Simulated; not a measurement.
# ZnNH4+ (SMILES [NH3+][ZnH]): functionals against CCSD(T) at one geometry

Aim: energy, forces and dipole at a structure displaced at random from a GFN2-xTB minimum, from CCSD(T) and from density functionals.

Program: an electronic-structure code, Gaussian basis. Level of theory: single points in def2-TZVPP. These are calculated values, not measurements.

Correlated methods freeze the cores. The 3s and 3p shells of Cu and Zn are frozen; filled d shells are correlated. B3LYP uses VWN-RPA correlation.

## 1. The system as given

SMILES `[NH3+][ZnH]`, 6 atoms, charge 1, spin multiplicity 1.

Atoms are counted from 1 here; the program's logs count them from 0.

Bond lengths: N1–Zn2 2.069 Å, N1–H3 0.982 Å, N1–H4 0.998 Å, N1–H5 1.056 Å, Zn2–H6 1.426 Å. Angles: Zn2–N1–H3 115.1°, Zn2–N1–H4 113.1°, Zn2–N1–H5 111.4°, H3–N1–H4 108.1°, H3–N1–H5 103.3°, H4–N1–H5 104.8°, N1–Zn2–H6 176.4°.

Geometry (Å):

```xyz
6

N    -0.0309   -0.6184   -0.3895
Zn    0.0636    1.1319    0.7099
H     0.7869   -1.1625   -0.3782
H    -0.7962   -1.2035   -0.1292
H    -0.1785   -0.4213   -1.4169
H     0.1257    2.2883    1.5422
```

## 2. CCSD(T)/def2-TZVPP

run/in.yaml reads:

```yaml
crystal:
  periodic: [false, false, false]
  atoms:
    - {symbol: N, position_ang: [-0.030900, -0.618400, -0.389500]}
    - {symbol: Zn, position_ang: [0.063600, 1.131900, 0.709900]}
    - {symbol: H, position_ang: [0.786900, -1.162500, -0.378200]}
    - {symbol: H, position_ang: [-0.796200, -1.203500, -0.129200]}
    - {symbol: H, position_ang: [-0.178500, -0.421300, -1.416900]}
    - {symbol: H, position_ang: [0.125700, 2.288300, 1.542200]}
basis:
  gaussian: {orbitals: def2-TZVPP}
total_charge: 1
correlation: {method: ccsd_t, frozen_orbitals: {H: 0, "N": 1, Zn: 9}}
output: {forces: true}
```

The command line of these runs was not kept.

Log:

```text
Functional definition: HF
  name "HF"
  cite "Fock, Z. Phys. 61, 126 (1930) doi:10.1007/BF01340294"
  parent pbe
  exchange = exact_x
  correlation = 0
944 factors; integrals over basis functions are off by at most 1.1e-3 eV
mean field evaluation 1: about -49910.0870 eV, gradient 5.5e1 eV
mean field evaluation 2: about -49910.2108 eV, gradient 5.5e1 eV
mean field evaluation 4: about -49916.1171 eV, gradient 3.8e0 eV
mean field evaluation 8: about -49916.1596 eV, gradient 3.7e-1 eV
mean field evaluation 16: about -49910.0872 eV, gradient 5.5e1 eV
mean field -49916.16000247 eV, -1834.3850457022 hartree, gradient 1.5e-6 eV, S^2 0.000000; 0 other end points of the search recorded, 0 dependent functions left out
10 core orbitals not correlated: weight in the atoms' cores, before any rotation towards them, 1.000 or more for the frozen orbitals, at most 0.000 for the correlated occupied ones
reference -49916.16000247 eV, -1834.3850457022 hartree; 10, 10 occupied and 131, 131 virtual orbitals, 944 factors
second order -19.79694959 eV of doubles, -0.00000000 eV of singles
cycle   1  -18.36691253 eV  change     1.4e0 eV  update   1.0e-1
cycle   2  -18.91564507 eV  change   -5.5e-1 eV  update   4.2e-2
cycle   3  -19.03851382 eV  change   -1.2e-1 eV  update   1.6e-2
cycle   4  -19.01010431 eV  change    2.8e-2 eV  update   5.2e-3
cycle   5  -19.00576378 eV  change    4.3e-3 eV  update   1.9e-3
cycle   6  -19.00719922 eV  change   -1.4e-3 eV  update   5.6e-4
cycle   7  -19.00692648 eV  change    2.7e-4 eV  update   2.2e-4
cycle   8  -19.00673974 eV  change    1.9e-4 eV  update   6.2e-5
cycle   9  -19.00676882 eV  change   -2.9e-5 eV  update   2.1e-5
cycle  10  -19.00678307 eV  change   -1.4e-5 eV  update   6.6e-6
perturbative correction -0.56176681 eV, -0.0206445495 hartree
the calculation of the forces begins
Total energy: -49935.72855234 eV, -1835.1041766461 hartree
Atom 0 at    -0.030900    -0.618400    -0.389500 Å, force    -0.876357     2.397512    -1.643821 eV/Å
Atom 1 at     0.063600     1.131900     0.709900 Å, force    -0.055094    -1.738127    -1.030924 eV/Å
Atom 2 at     0.786900    -1.162500    -0.378200 Å, force     1.456481    -1.001643     0.299835 eV/Å
Atom 3 at    -0.796200    -1.203500    -0.129200 Å, force    -0.663715    -0.604595     0.352402 eV/Å
Atom 4 at    -0.178500    -0.421300    -1.416900 Å, force     0.086997    -0.129016     1.318958 eV/Å
Atom 5 at     0.125700     2.288300     1.542200 Å, force     0.051688     1.075870     0.703549 eV/Å
Dipole moment:    -0.054439    -0.817075    -0.583207 e Å
```

Run time: 40 s. Hardware: 4 threads, shared host; peak memory 1.8 GiB.

## 3. PBE0-D4/def2-TZVPP

Edit run/in.yaml of step 2 so:

```diff
@@ -12,3 +12,3 @@
 total_charge: 1
-correlation: {method: ccsd_t, frozen_orbitals: {H: 0, "N": 1, Zn: 9}}
-output: {forces: true}
+hamiltonian: {xc: pbe0, dispersion: d4}
+output: {forces: true, orbitals: {seedname: orbitals}}
```

Log:

```text
Functional definition: PBE0
  name "PBE0"
  cite "Adamo & Barone, J. Chem. Phys. 110, 6158 (1999) doi:10.1063/1.478522"
  cite "Perdew, Burke & Ernzerhof, Phys. Rev. Lett. 77, 3865 (1996) doi:10.1103/PhysRevLett.77.3865"
[... 1 set-up line as earlier in the session ...]
  parameter a = 0.25
  parameter kappa = 0.804
  parameter beta = 0.06672455060314922
  exchange = (1 - a)*pbe_x(kappa = kappa, mu = beta*pi^2/3) + a*exact_x
  correlation = pbe_c(beta = beta)
975 factors; their error is unknown
mean field evaluation 1: about -49946.4495 eV, gradient 9.1e1 eV
mean field evaluation 2: about -49931.2737 eV, gradient 1.2e2 eV
mean field evaluation 4: about -49960.3140 eV, gradient 1.4e1 eV
mean field evaluation 8: about -49960.4904 eV, gradient 2.5e-1 eV
mean field evaluation 16: about -49960.5738 eV, gradient 2.3e-5 eV
mean field -49960.57376186 eV, -1836.0172212553 hartree, gradient 2.3e-5 eV, S^2 0.000000; 0 other end points of the search recorded, 0 dependent functions left out
the calculation of the forces begins
reference -49960.57379044 eV, -1836.0172223055 hartree; 20, 20 occupied and 131, 131 virtual orbitals, 975 factors
Total energy: -49960.61245094 eV, -1836.0186430528 hartree
Atom 0 at    -0.030900    -0.618400    -0.389500 Å, force    -0.892527     2.332790    -1.721800 eV/Å
Atom 1 at     0.063600     1.131900     0.709900 Å, force    -0.061121    -1.863518    -1.106508 eV/Å
Atom 2 at     0.786900    -1.162500    -0.378200 Å, force     1.464802    -0.970156     0.321692 eV/Å
Atom 3 at    -0.796200    -1.203500    -0.129200 Å, force    -0.662751    -0.571999     0.377255 eV/Å
Atom 4 at    -0.178500    -0.421300    -1.416900 Å, force     0.094463    -0.105914     1.357999 eV/Å
Atom 5 at     0.125700     2.288300     1.542200 Å, force     0.057134     1.178797     0.771362 eV/Å
Dipole moment:    -0.053949    -0.800648    -0.570709 e Å
```

Wall time 1.3 s (4 threads, shared host); peak memory 0.28 GiB.

## 4. wB97M-V/def2-TZVPP

Edit run/in.yaml of step 3 so:

```diff
@@ -12,3 +12,3 @@
 total_charge: 1
-hamiltonian: {xc: pbe0, dispersion: d4}
-output: {forces: true, orbitals: {seedname: orbitals}}
+hamiltonian: {xc: {name: wB97M-V}}
+output: {forces: true}
```

The log in run was not kept; the run's report gives a total energy of -49965.636098 eV.

Wall time 3 s (4 threads, shared host); peak memory 0.36 GiB.

## 5. r2SCAN-D4/def2-TZVPP

Edit run/in.yaml of step 4 so:

```diff
@@ -12,3 +12,3 @@
 total_charge: 1
-hamiltonian: {xc: {name: wB97M-V}}
+hamiltonian: {xc: r2scan, dispersion: d4}
 output: {forces: true}
```

The log in run was not kept; the run's report gives a total energy of -49967.875806 eV.

It took 1.6 s on 4 threads, shared host; peak memory 0.18 GiB.

## 6. PBE-D4/def2-TZVPP

Edit run/in.yaml of step 5 so:

```diff
@@ -12,3 +12,3 @@
 total_charge: 1
-hamiltonian: {xc: r2scan, dispersion: d4}
+hamiltonian: {xc: pbe, dispersion: d4}
 output: {forces: true}
```

Log:

```text
Functional definition: PBE
  name "PBE"
[... 4 set-up lines as earlier in the session ...]
  exchange = pbe_x(kappa = kappa, mu = beta*pi^2/3)
[... 1 set-up line as earlier in the session ...]
890 factors; their error is unknown
mean field evaluation 1: about -49939.1456 eV, gradient 1.1e2 eV
mean field evaluation 2: about -49891.2355 eV, gradient 1.8e2 eV
mean field evaluation 4: about -49959.0222 eV, gradient 2.7e1 eV
mean field evaluation 8: about -49959.9025 eV, gradient 6.1e-2 eV
mean field evaluation 16: about -49959.8903 eV, gradient 1.9e-5 eV
mean field -49959.89028704 eV, -1835.9921040187 hartree, gradient 1.9e-5 eV, S^2 0.000000; 0 other end points of the search recorded, 0 dependent functions left out
the calculation of the forces begins
reference -49959.89032563 eV, -1835.9921054368 hartree; 20, 20 occupied and 131, 131 virtual orbitals, 890 factors
Total energy: -49959.93701676 eV, -1835.9938213043 hartree
Atom 0 at    -0.030900    -0.618400    -0.389500 Å, force    -0.867436     2.514906    -1.532170 eV/Å
Atom 1 at     0.063600     1.131900     0.709900 Å, force    -0.055109    -1.738562    -1.020787 eV/Å
Atom 2 at     0.786900    -1.162500    -0.378200 Å, force     1.768115    -1.146841     0.328640 eV/Å
Atom 3 at    -0.796200    -1.203500    -0.129200 Å, force    -0.945697    -0.763358     0.479848 eV/Å
Atom 4 at    -0.178500    -0.421300    -1.416900 Å, force     0.044098    -0.022393     0.993098 eV/Å
Atom 5 at     0.125700     2.288300     1.542200 Å, force     0.056029     1.156248     0.751371 eV/Å
Dipole moment:    -0.052390    -0.779446    -0.550921 e Å
```

Run time: 0.8 s. Hardware: 4 threads, shared host; peak memory 0.16 GiB.

## 7. B3LYP-D4/def2-TZVPP

Edit run/in.yaml of step 6 so:

```diff
@@ -12,3 +12,3 @@
 total_charge: 1
-hamiltonian: {xc: pbe, dispersion: d4}
+hamiltonian: {xc: {name: B3LYP}, dispersion: d4}
 output: {forces: true}
```

The log in run was not kept; the run's report gives a total energy of -49970.790629 eV.

It took 1.2 s on 4 threads, shared host; peak memory 0.28 GiB.

## 8. wB97X-V/def2-TZVPP

Edit run/in.yaml of step 7 so:

```diff
@@ -12,3 +12,3 @@
 total_charge: 1
-hamiltonian: {xc: {name: B3LYP}, dispersion: d4}
+hamiltonian: {xc: {name: wB97X-V}}
 output: {forces: true}
```

Log:

```text
Functional definition: wB97X-V
  name "wB97X-V"
  cite "Mardirossian & Head-Gordon, Phys. Chem. Chem. Phys. 16, 9904 (2014) doi:10.1039/C3CP54374A"
  cite "Becke, J. Chem. Phys. 107, 8554 (1997) doi:10.1063/1.475007"
  cite "Vydrov & Van Voorhis, J. Chem. Phys. 133, 244103 (2010) doi:10.1063/1.3521275"
  parameter omega = 0.3/bohr
  parameter cx = 0.167
  parameter cx1 = 0.603
  parameter cx2 = 1.194
  parameter css0 = 0.556
  parameter css1 = -0.257
  parameter cos0 = 1.219
  parameter cos1 = -1.850
  parameter b = 6.0
  parameter c = 0.01
  exchange = spin_sum(e_x_unif_sr(omega)*poly(b97_u_x, 1 - cx, cx1, cx2)) + cx*exact_x_sr(omega) + exact_x_lr(omega)
  correlation = spin_sum(e_c_pw_same_spin*poly(b97_u_same, css0, css1))
      + integral(e_c_pw_opposite_spin*poly(b97_u_opposite, cos0, cos1)) + vv10(b, c)
927 factors; their error is unknown
182 factors; integrals over basis functions are off by at most 2.6e-5 eV
mean field evaluation 1: about -49953.6723 eV, gradient 7.8e1 eV
mean field evaluation 2: about -49953.9340 eV, gradient 7.8e1 eV
mean field evaluation 4: about -49963.9769 eV, gradient 6.0e0 eV
mean field evaluation 8: about -49964.0612 eV, gradient 2.9e-2 eV
mean field -49964.06125120 eV, -1836.1453841244 hartree, gradient 1.3e-5 eV, S^2 0.000000; 0 other end points of the search recorded, 0 dependent functions left out
the calculation of the forces begins
reference -49964.06124930 eV, -1836.1453840547 hartree; 20, 20 occupied and 131, 131 virtual orbitals, 927 factors
Total energy: -49964.06124930 eV, -1836.1453840547 hartree
Atom 0 at    -0.030900    -0.618400    -0.389500 Å, force    -0.891858     2.426194    -1.686492 eV/Å
Atom 1 at     0.063600     1.131900     0.709900 Å, force    -0.060075    -1.851112    -1.095892 eV/Å
Atom 2 at     0.786900    -1.162500    -0.378200 Å, force     1.520506    -1.015210     0.323315 eV/Å
Atom 3 at    -0.796200    -1.203500    -0.129200 Å, force    -0.711438    -0.617487     0.393955 eV/Å
Atom 4 at    -0.178500    -0.421300    -1.416900 Å, force     0.087066    -0.099079     1.309877 eV/Å
Atom 5 at     0.125700     2.288300     1.542200 Å, force     0.055799     1.156695     0.755237 eV/Å
Dipole moment:    -0.054900    -0.819115    -0.584611 e Å
```

Run time: 2.7 s. Hardware: 4 threads, shared host; peak memory 0.35 GiB.

## 9. The levels compared

```
   method  RMS force component (eV/Å)  RMS error against CCSD(T) (eV/Å)  angle to CCSD(T) forces (°)
  CCSD(T)                       1.077                         reference                    reference
  PBE0-D4                       1.102                             0.054                          2.5
  wB97M-V                       1.074                             0.030                          1.6
r2SCAN-D4                       1.072                             0.033                          1.7
   PBE-D4                       1.122                             0.148                          7.4
 B3LYP-D4                       1.069                             0.058                          3.1
  wB97X-V                       1.113                             0.047                          1.5
```

Energy less the free neutral atoms in their ground states at the same level (atoms from separate runs):

Differences are taken before rounding.

```
      method                    rung  energy less atoms (eV)  from CCSD(T) (eV)
      PBE-D4                     GGA                  -9.071             -0.392
   r2SCAN-D4                meta-GGA                  -9.000             -0.321
     PBE0-D4                  hybrid                  -8.883             -0.204
    B3LYP-D4                  hybrid                  -8.907             -0.227
     wB97X-V  range-separated hybrid                  -9.200             -0.521
     wB97M-V  range-separated hybrid                  -9.162             -0.483
Hartree-Fock            wavefunction                  -4.789             +3.890
         MP2            wavefunction                  -8.715             -0.036
        CCSD            wavefunction                  -8.546             +0.133
     CCSD(T)            wavefunction                  -8.679                  0
```

Cost and force error (times from a shared host):

```
   method   time  RMS force error (eV/Å)
  CCSD(T)   40 s                       0
  PBE0-D4  1.3 s                   0.054
  wB97M-V    3 s                   0.030
r2SCAN-D4  1.6 s                   0.033
   PBE-D4  0.8 s                   0.148
 B3LYP-D4  1.2 s                   0.058
  wB97X-V  2.7 s                   0.047
```

## 10. What came out

| quantity | value |
| --- | --- |
| energy less free atoms, CCSD(T)/def2-TZVPP | -8.679 eV |
| RMS force component | 1.069 to 1.122 eV/Å over the methods |
| RMS force error | PBE0-D4 0.054, wB97M-V 0.030, r2SCAN-D4 0.033, PBE-D4 0.148, B3LYP-D4 0.058, wB97X-V 0.047 eV/Å |
| HOMO and LUMO, PBE0-D4 | -14.55 and -6.07 eV |
| T1 diagnostic | 0.014 |

What this shows: Against CCSD(T) the functionals' energies less atoms differ by -0.521 to -0.204 eV, PBE-D4 by -0.392 eV. CCSD(T) in triple zeta still lacks some correlation energy of the bonds, so part of these gaps is its own basis error and they don't rank the functionals. The forces of wB97M-V come nearest to CCSD(T), those of PBE-D4 are farthest. Frozen-core CCSD(T) forces in triple zeta carry basis errors of their own, and this is one geometry, so small gaps rank nothing.
